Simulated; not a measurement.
# Co3Si: tests of the settings, part 3 of 4

Aim, for Co3Si: sweep the mixing step, then test the length of the Broyden history.

DFT PBE, scalar-relativistic, plane waves, PAW.

### Step 5. Mixing step: 0.8

Contents of input.yaml:

```yaml
crystal:
  lattice:
    - [4.976470242, 0.0, 0.0]
    - [-2.488235121, 4.3097496507, 0.0]
    - [0.0, 0.0, 3.972794]
  atoms:
    - { symbol: Co, position: [0.167472, 0.334944, 0.75], spin: 1.12 }
    - { symbol: Co, position: [0.665056, 0.832528, 0.75], spin: 1.12 }
    - { symbol: Co, position: [0.167472, 0.832528, 0.75], spin: 1.12 }
    - { symbol: Co, position: [0.832528, 0.665056, 0.25], spin: 1.12 }
    - { symbol: Co, position: [0.334944, 0.167472, 0.25], spin: 1.12 }
    - { symbol: Co, position: [0.832528, 0.167472, 0.25], spin: 1.12 }
    - { symbol: Si, position: [0.6666666667, 0.3333333333, 0.75] }
    - { symbol: Si, position: [0.3333333333, 0.6666666667, 0.25] }
basis:
  ecutwfc: 420
kpoints:
  mp_grid: { grid: [12, 12, 10] }
hamiltonian:
  xc: pbe
scf:
  occupations: { method: gaussian, width: 0.1 }
  mixing: { beta: 0.8 }
  max_iter: 120
  lower_state_search: "off"
  initial_density: { chi_scale: 0, normalization: atom }
output:
  forces: true
  stress: true
  eigenvalues: true
  populations: true
magnetization:
  spin_polarized: true
```

Command:

```
$ dft run input.yaml --threads 2 --pin off --max-ram 5120MiB --backend cpu --events-out ev --progress --plain --runs-dir out
```

The program printed:

```text
Warning: RAYON_NUM_THREADS=2 ignored (pool sized by the plan → 2); use --threads N
Engine: dft, x86_64-unknown-linux-gnu
Pseudopotentials: kind: paw
Pseudopotential: Co, paw, valence charge 17, recommended cutoff 420 eV (normal), Co.paw
Pseudopotential: Si, paw, valence charge 4, recommended cutoff 420 eV (normal), Si.paw
Functional definition: PBE
  parameter kappa = 0.804
  parameter beta = 0.06672455060314922
  exchange = pbe_x(kappa = kappa, mu = beta*pi^2/3)
  correlation = pbe_c(beta = beta)
Crystal: 8 atoms, lattice volume = 85.206 Å³
Basis set: ecut = 420 eV, 1675 PW (Γ), exchange–correlation on 72×72×54 points (8 copies of the dense FFT grid, shifted against one another)
Bands: 71, of which v1, the nominal top of the filled ones, is band 55 counted from 1 (54 counted from 0)
Symmetry: 24 space group operations
Space group: P63/mmc (ITA 194), of the structure as read, at distance tolerance 4.4e-5 Å
Magnetic group: BNS 194.263 (UNI 1493), of the structure as read, at distance tolerance 4.4e-5 Å
k-points: 114 of 1440
Non-local potential: Co, projectors of the file, l = 0: 3, l = 1: 2, l = 2: 3, l = 3: 1
Non-local potential: Si, projectors of the file, l = 0: 2, l = 1: 2, l = 2: 2
PAW form: soft (Blöchl's): semilocal exchange-correlation on the pseudo side does not see the compensation charge
PAW one-centre angular grid: Co, 590 points (default); XC on 64 Gauss nodes
PAW one-centre angular grid: Si, 110 points (default); XC on 64 Gauss nodes
Initial density: superposition of atomic densities (neutral atoms: chi_scale 0, normalization atom)
Starting moments: Σ|m| = 6.72 μB on 6 of 8 sites
Initial wavefunctions: pseudopotential atomic-orbital guess
Functional: x = pbe(κ = 0.804, μ = 0.2195149727645171), c = pbe(β = 0.06672455060314922)
iter 1 solved again at ethr=1.73e-3 eV; its pass at ethr=3.10e-3 eV (dr2=1.90e0 eV) is discarded
SCF iter   1: F=—  HF=-32031.120636 eV  |F-HF|=—  |Δ(HF+E_count)|=         —  Δρ=2.21e-2 (↑1.94e-2 ↓2.21e-2)  dr2=1.87e0  dr2_m=1.03e-1  M=5.475 μB ∫|m|=5.868 μB  β_m=0.80  ethr=1.73e-3  ⟨swp⟩=1.3  Hψ=72422  notcnv=0
preconditioner: auto → Kerker (q_TF=auto, 2.847 Å⁻¹)  [metal: Δε(μ)=0.000 eV  Ē_g=7.470 eV  σ=0.100 eV  W_gap=0.00  n_scr=26 (ndim 8)  ℏωp=31.7 eV  f_vac=0.000  D(μ)=14.23/eV (n_scr^D=264)]
spin=Collinear: Kerker preconditioning applied to the charge; magnetization (m = ρ↑ − ρ↓) channel mixes plain (no charge-response kernel on spin).
SCF iter   2: F=—  HF=-32030.817601 eV  |F-HF|=—  |Δ(HF+E_count)|=   3.03e-1  Δρ=1.91e-2 (↑1.66e-2 ↓1.91e-2)  dr2=6.08e-1  dr2_m=8.43e-3  M=5.385 μB ∫|m|=5.991 μB  β_m=0.80  ethr=1.70e-3  ⟨swp⟩=2.8  Hψ=27423  notcnv=0
SCF iter   3: F=—  HF=-32030.877115 eV  |F-HF|=—  |Δ(HF+E_count)|=   5.95e-2  Δρ=2.79e-2 (↑2.79e-2 ↓2.23e-2)  dr2=1.43e0  dr2_m=7.12e-3  M=5.397 μB ∫|m|=6.096 μB  β_m=1.00  ethr=5.52e-4  ⟨swp⟩=2.2  Hψ=33028  notcnv=0  defer=1702
SCF iter   4: F=—  HF=-32030.608877 eV  |F-HF|=—  |Δ(HF+E_count)|=   2.68e-1  Δρ=6.23e-3 (↑6.23e-3 ↓1.87e-3)  dr2=1.17e-2  dr2_m=1.05e-2  M=5.479 μB ∫|m|=6.225 μB  β_m=1.00  ethr=5.52e-4  ⟨swp⟩=2.0  Hψ=23473  notcnv=0  defer=1714
SCF iter   5: F=—  HF=-32030.610167 eV  |F-HF|=—  |Δ(HF+E_count)|=   1.29e-3  Δρ=4.48e-3 (↑8.08e-4 ↓4.48e-3)  dr2=1.26e-2  dr2_m=3.09e-3  M=5.549 μB ∫|m|=6.313 μB  β_m=1.00  ethr=1.06e-5  ⟨swp⟩=2.0  Hψ=31531  notcnv=0  defer=1673
SCF iter   6: F=—  HF=-32030.609462 eV  |F-HF|=—  |Δ(HF+E_count)|=   7.05e-4  Δρ=2.40e-3 (↑4.61e-4 ↓2.40e-3)  dr2=2.11e-3  dr2_m=1.52e-3  M=5.599 μB ∫|m|=6.375 μB  β_m=1.00  ethr=1.06e-5  ⟨swp⟩=1.5  Hψ=16546  notcnv=0  defer=1673
SCF iter   7: F=—  HF=-32030.609891 eV  |F-HF|=—  |Δ(HF+E_count)|=   4.30e-4  Δρ=2.08e-3 (↑2.08e-3 ↓2.98e-4)  dr2=2.55e-3  dr2_m=7.19e-4  M=5.631 μB ∫|m|=6.416 μB  β_m=0.80  ethr=1.92e-6  ⟨swp⟩=2.1  Hψ=27037  notcnv=0  defer=1673
Mixer restart at iter 7: flushing history
spin-set hold released at iteration 7 (site moments contracting): the magnetisation degrees of freedom join the quasi-Newton model from the next iteration; the mixer history was flushed
SCF iter   8: F=—  HF=-32030.610628 eV  |F-HF|=—  |Δ(HF+E_count)|=   7.37e-4  Δρ=2.43e-3 (↑7.04e-4 ↓2.43e-3)  dr2=4.26e-3  dr2_m=6.52e-4  M=5.660 μB ∫|m|=6.450 μB  β_m=0.68  ethr=1.92e-6  ⟨swp⟩=2.0  Hψ=27276  notcnv=0  defer=1673
SCF iter   9: F=—  HF=-32030.609958 eV  |F-HF|=—  |Δ(HF+E_count)|=   6.70e-4  Δρ=1.41e-3 (↑1.41e-3 ↓2.32e-4)  dr2=7.93e-4  dr2_m=4.72e-4  M=5.663 μB ∫|m|=6.456 μB  β_m=0.28  ethr=1.92e-6  ⟨swp⟩=2.0  Hψ=26946  notcnv=0  defer=1673
SCF iter  10: F=—  HF=-32030.609888 eV  |F-HF|=—  |Δ(HF+E_count)|=   7.03e-5  Δρ=6.10e-4 (↑5.75e-4 ↓6.10e-4)  dr2=2.46e-6  dr2_m=2.72e-4  M=5.678 μB ∫|m|=6.474 μB  β_m=0.64  ethr=7.21e-7  ⟨swp⟩=2.0  Hψ=20206  notcnv=0  defer=1673
SCF iter  11: F=—  HF=-32030.609987 eV  |F-HF|=—  |Δ(HF+E_count)|=   9.94e-5  Δρ=1.32e-4 (↑1.23e-4 ↓1.32e-4)  dr2=9.64e-7  dr2_m=1.21e-5  M=5.712 μB ∫|m|=6.516 μB  β_m=0.61  ethr=2.24e-9  ⟨swp⟩=3.1  Hψ=32458  notcnv=0  defer=1673
SCF iter  12: F=—  HF=-32030.609985 eV  |F-HF|=—  |Δ(HF+E_count)|=   2.19e-6  Δρ=3.66e-5 (↑3.66e-5 ↓2.54e-5)  dr2=1.26e-6  dr2_m=5.11e-8  M=5.719 μB ∫|m|=6.526 μB  β_m=0.81  ethr=8.76e-10  ⟨swp⟩=2.8  Hψ=29230  notcnv=0  defer=1673
SCF iter  13: F=—  HF=-32030.609986 eV  |F-HF|=—  |Δ(HF+E_count)|=   7.93e-7  Δρ=9.86e-6 (↑8.13e-6 ↓9.86e-6)  dr2=1.22e-7  dr2_m=5.12e-9  M=5.720 μB ∫|m|=6.526 μB  β_m=0.90  ethr=8.76e-10  ⟨swp⟩=2.0  Hψ=27169  notcnv=0  defer=1673
SCF iter  14: F=-32030.609986 eV  HF=-32030.609986 eV  |F-HF|=3.77e-9  |Δ(HF+E_count)|=  2.84e-10  Δρ=2.54e-6 (↑1.47e-6 ↓2.54e-6)  dr2=6.39e-9  dr2_m=8.31e-10  M=5.719 μB ∫|m|=6.526 μB  ethr=9.09e-11  ⟨swp⟩=8.3  Hψ=60467  notcnv=0
SCF 1 converged in 14 iterations: F = -32030.609986 eV  dr2 = 6.39e-9
SCF converged after 14 iterations
Magnetization: 5.7194 μB (57.8597 up, 52.1403 down)
Absolute magnetization: 6.5269 μB (∫|ρ↑−ρ↓|, with the PAW one-centre terms)
Spin contamination: 0.0753 ħ² per cell (⟨S²⟩ above its minimum at these occupations)
Per-site moments (μB) at R_I (Å): [(1.0159682965633823, 1.0095425152633817), (1.015968296563383, 1.0095425152633815), (1.015968296563383, 1.0095425152633817), (1.0159682965633832, 1.0095425152633815), (1.0159682965633827, 1.0095425152633817), (1.0159682965633834, 1.0095425152633817), (-0.0675720959086808, 1.0095425152633815), (-0.06757209590868082, 1.0095425152633815)]
Free energy (F): -32030.609986 eV
Harris-Foulkes:  -32030.609986 eV  (|F-HF|=3.77e-9)
Internal energy: -32030.543137 eV  (E = F + TS)
E sigma→0 (E₀):  -32030.576561 eV
Entropy (-TS):   -0.066849 eV (-8.356 meV/atom)
Fermi energy:    18.068554 eV
--- Per-component energies (eV) ---
  E_band       = -1427.662728
  E_kinetic    = 2822.739874
  E_local      = -19210.308564  (includes V_loc(G=0)·N_el)
  E_nonlocal   = 2780.636163
  E_hartree    = 8230.515979
  E_xc         = -1071.348979
  E_vxc        = -1334.324659  (∫ρ·V_xc dr)
  E_paw        = -10121.960425  (= ΣΔE_a)
  E_vpaw       = -2947.450776  (= ΣTr[D̂ρ^β])
  E_aug_tail   = 0.000481  (compensation charges beyond the density's cutoff)
  E_ewald      = -15460.817665
  E_smearing   = -0.066849  (= −TS)
  E_closure    = 0.000000  (closes the sum)
  Σ components = -32030.609986   (vs F -32030.609986, Δ=0.00e0)
--- Forces (eV/Å), atoms counted from 1 ---
  atom   1  Co     0.00000000     0.14335105    -0.00000000
  atom   2  Co    -0.12414565    -0.07167553     0.00000000
  atom   3  Co     0.12414565    -0.07167553     0.00000000
  atom   4  Co    -0.00000000    -0.14335105     0.00000000
  atom   5  Co     0.12414565     0.07167553    -0.00000000
  atom   6  Co    -0.12414565     0.07167553    -0.00000000
  atom   7  Si     0.00000000     0.00000000    -0.00000000
  atom   8  Si    -0.00000000    -0.00000000     0.00000000
  max |Σ_I F_I| component: 9.60e-17 eV/Å
--- Stress (GPa, compression-positive) ---
        0.671959      -0.000000       0.000000
       -0.000000       0.671959       0.000000
        0.000000       0.000000       1.133424
  P = ⅓ Tr σ = 0.8258 GPa (8.258 kbar)
--- Band table (eV; the first three rows and the last of 228) ---
  k-point 0 ↑: bands = ["-77.4576", "-77.4187", "-77.4187", "-77.4136", "-77.3972", "-77.3972", "-40.9157", "-40.8540", "-40.8269", "-40.8269", "-40.7956", "-40.7199", "-40.7199", "-40.7162", "-40.7162", "-40.7077", "-40.7077", "-40.6700", "-40.6362", "-40.5930", "-40.5930", "-40.5725", "-40.5725", "-40.5454", "6.0892", "9.8010", "12.9386", "13.2105", "13.2105", "13.2550", "13.2550", "13.5096", "13.5724", "14.0606", "14.0606", "14.3913", "14.3913", "14.7400", "15.4353", "15.5105", "15.7038", "15.7038", "15.7169", "15.8769", "15.8769", "16.6976", "16.6976", "16.8144", "16.8144", "17.0074", "17.0074", "17.0148", "17.0148", "17.3648", "17.8402", "17.9311", "18.0142", "18.3348", "18.5515", "18.5515", "19.5064", "19.5064", "21.2077", "22.4108", "24.5364", "24.5364", "25.6970", "25.6970", "25.8214", "26.8205", "26.8205"]
  k-point 1 ↑: bands = ["-77.4565", "-77.4182", "-77.4182", "-77.4147", "-77.3977", "-77.3977", "-40.9120", "-40.8539", "-40.8297", "-40.8297", "-40.7949", "-40.7370", "-40.7370", "-40.7137", "-40.7137", "-40.6904", "-40.6904", "-40.6747", "-40.6340", "-40.5928", "-40.5928", "-40.5725", "-40.5725", "-40.5476", "6.1805", "9.7538", "12.9558", "13.2630", "13.2630", "13.2687", "13.2687", "13.3530", "13.5065", "14.0998", "14.0998", "14.3891", "14.3891", "14.7008", "15.5543", "15.5578", "15.6869", "15.7851", "15.7851", "15.8425", "15.8425", "16.6859", "16.6859", "16.7384", "16.7384", "17.0041", "17.0041", "17.0488", "17.0488", "17.2783", "17.7972", "17.9029", "18.0109", "18.3110", "18.4675", "18.4675", "19.4435", "19.4435", "21.6784", "22.0732", "24.3057", "24.3057", "25.2171", "25.2171", "26.2397", "26.4005", "26.9962"]
  k-point 2 ↑: bands = ["-77.4534", "-77.4178", "-77.4166", "-77.4166", "-77.3992", "-77.3992", "-40.9015", "-40.8539", "-40.8352", "-40.8352", "-40.7923", "-40.7628", "-40.7628", "-40.6986", "-40.6986", "-40.6883", "-40.6742", "-40.6742", "-40.6276", "-40.5922", "-40.5922", "-40.5731", "-40.5731", "-40.5541", "6.4499", "9.5929", "12.7801", "13.0046", "13.2911", "13.2911", "13.4161", "13.4161", "13.5690", "14.2120", "14.2120", "14.4021", "14.4021", "14.6901", "15.2847", "15.6972", "15.7507", "15.7507", "16.0079", "16.0079", "16.1863", "16.6022", "16.6022", "16.6371", "16.6371", "17.0179", "17.0179", "17.0251", "17.0564", "17.0564", "17.6045", "17.8959", "18.0015", "18.2406", "18.2406", "18.2411", "19.2443", "19.2443", "21.5072", "22.7412", "23.8267", "23.8267", "24.4072", "24.4072", "25.1998", "27.4826", "27.4826"]
  k-point 113 ↓: bands = ["-76.2038", "-76.2038", "-76.2017", "-76.2017", "-76.1884", "-76.1884", "-39.6295", "-39.6295", "-39.6145", "-39.6145", "-39.5935", "-39.5935", "-39.5179", "-39.5179", "-39.5140", "-39.5140", "-39.4705", "-39.4705", "-39.4597", "-39.4597", "-39.4310", "-39.4310", "-39.4138", "-39.4138", "9.0756", "9.0756", "11.2943", "11.2943", "12.5294", "12.5294", "14.5982", "14.5982", "14.6823", "14.6823", "15.5776", "15.5776", "15.6917", "15.6917", "15.9318", "15.9318", "16.5255", "16.5255", "16.7294", "16.7294", "16.8572", "16.8572", "17.3370", "17.3370", "17.5534", "17.5534", "17.9873", "17.9873", "18.1063", "18.1063", "18.4313", "18.4313", "18.7550", "18.7550", "18.8142", "18.8142", "21.2644", "21.2644", "23.0446", "23.0446", "23.6523", "23.6523", "27.0967", "27.0967", "27.4642", "27.4642", "29.3753"]
--- Löwdin populations: 8 sites ---
  site symbol       q [e]    m [muB]
     0     Co     16.6406     1.0202
     1     Co     16.6406     1.0202
     2     Co     16.6406     1.0202
     3     Co     16.6406     1.0202
     4     Co     16.6406     1.0202
     5     Co     16.6406     1.0202
     6     Si      4.4479    -0.1279
     7     Si      4.4479    -0.1279
  spilling = 0.011460 (of n_electrons = 110.000000)
```

It took 3.4 min on 2 threads of AMD EPYC (Zen 3), shared host; peak memory 1.1 GiB.

Result: -4003.8221 eV/atom at zero smearing, pressure 0.83 GPa, largest force 0.143 eV/Å and no gap on the mesh. Site moments in spheres: Co +1.02 (×6), Si -0.07 (×2) μB; cell moment 5.72 μB.

### Step 6. Summary: the mixing step

All start from plain superposed atomic densities.

```csv
mixing step,converged,SCF cycles,energy above the lowest (meV/atom),CPU time
0.2,yes,17,0.00,6 min
0.6,yes,14,0.00,5.3 min
0.8,yes,14,0.00,4.9 min
```

Times: CPU seconds on a shared machine, a rough guide.

Residual dr2 (eV) at cycles 1, 3, 5 and 9:

| mixing step | 1 | 3 | 5 | 9 |
| --- | --- | --- | --- | --- |
| 0.2 | 1.9e+00 | 2.2e-01 | 4.4e-03 | 7.9e-05 |
| 0.6 | 1.9e+00 | 7.6e-01 | 5.4e-03 | 2.8e-04 |
| 0.8 | 1.9e+00 | 1.4e+00 | 1.3e-02 | 7.9e-04 |

[end of part 3 of 4]
